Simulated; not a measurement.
Program: an electronic-structure code.

input.yaml

```yaml
crystal:
  lattice:
    - [0.0, 4.237, 4.237]
    - [4.237, 0.0, 4.237]
    - [4.237, 4.237, 0.0]
  atoms:
    - { symbol: Mg, position: [0.03305944, 0.00265352, -0.01817033] }
    - { symbol: O, position: [0.26416599, 0.26292783, 0.264577] }
    - { symbol: Mg, position: [0.02222189, -0.02795883, 0.4973471] }
    - { symbol: O, position: [0.2871244, 0.22917321, 0.76979216] }
    - { symbol: Mg, position: [0.02644999, 0.51025128, 0.00478827] }
    - { symbol: O, position: [0.28521116, 0.75101016, 0.23070063] }
    - { symbol: Mg, position: [0.0289975, 0.52200499, 0.48999622] }
    - { symbol: O, position: [0.24781613, 0.75032482, 0.74543114] }
    - { symbol: Mg, position: [0.51658695, -0.01681401, -0.00570022] }
    - { symbol: O, position: [0.76169045, 0.21267497, 0.26491354] }
    - { symbol: Mg, position: [0.5173096, -0.00540732, 0.49458716] }
    - { symbol: O, position: [0.78520279, 0.22460114, 0.75412144] }
    - { symbol: Mg, position: [0.52351038, 0.49885909, -0.02432255] }
    - { symbol: O, position: [0.77440191, 0.73996343, 0.2535965] }
    - { symbol: Mg, position: [0.50601802, 0.50049876, 0.47188564] }
    - { symbol: O, position: [0.77093275, 0.72755384, 0.7598946] }
    - { symbol: H, position: [0.85336626, 0.29335379, 0.55461079] }
total_charge: 1
basis:
  ecutwfc: 420.0
kpoints:
  mp_grid: { grid: [2, 2, 2] }
hamiltonian:
  xc: pbe
  pseudopotentials: { kind: paw, paw: { folder: soft_1 } }
scf:
  occupations: { method: fermi_dirac, width: 0.02 }
  lower_state_search: "off"
  max_iter: 80
md:
  timestep: 0.5
  n_steps: 25
  ensemble: nvt_langevin
  initial_velocities: maxwell_boltzmann
  seed: 710016
```

Command:

```bash
$ dft run input.yaml --threads 1 --pin off --max-ram 3072MiB --backend cpu --events-out ev --progress --plain --runs-dir out
```

Question: Does this input run?

Answer: The program refused the input.

```
Error: invalid value for `md.temperature`: is required — the nvt_* ensembles, npt_langevin and the maxwell_boltzmann velocity draw need a target temperature in K
```

The PBE dynamics run behind this (17 atoms in its input) lasted 0.03 s of wall time on one thread of Arm Neoverse V1. The host was shared, so the time is rough. The program was a development build.
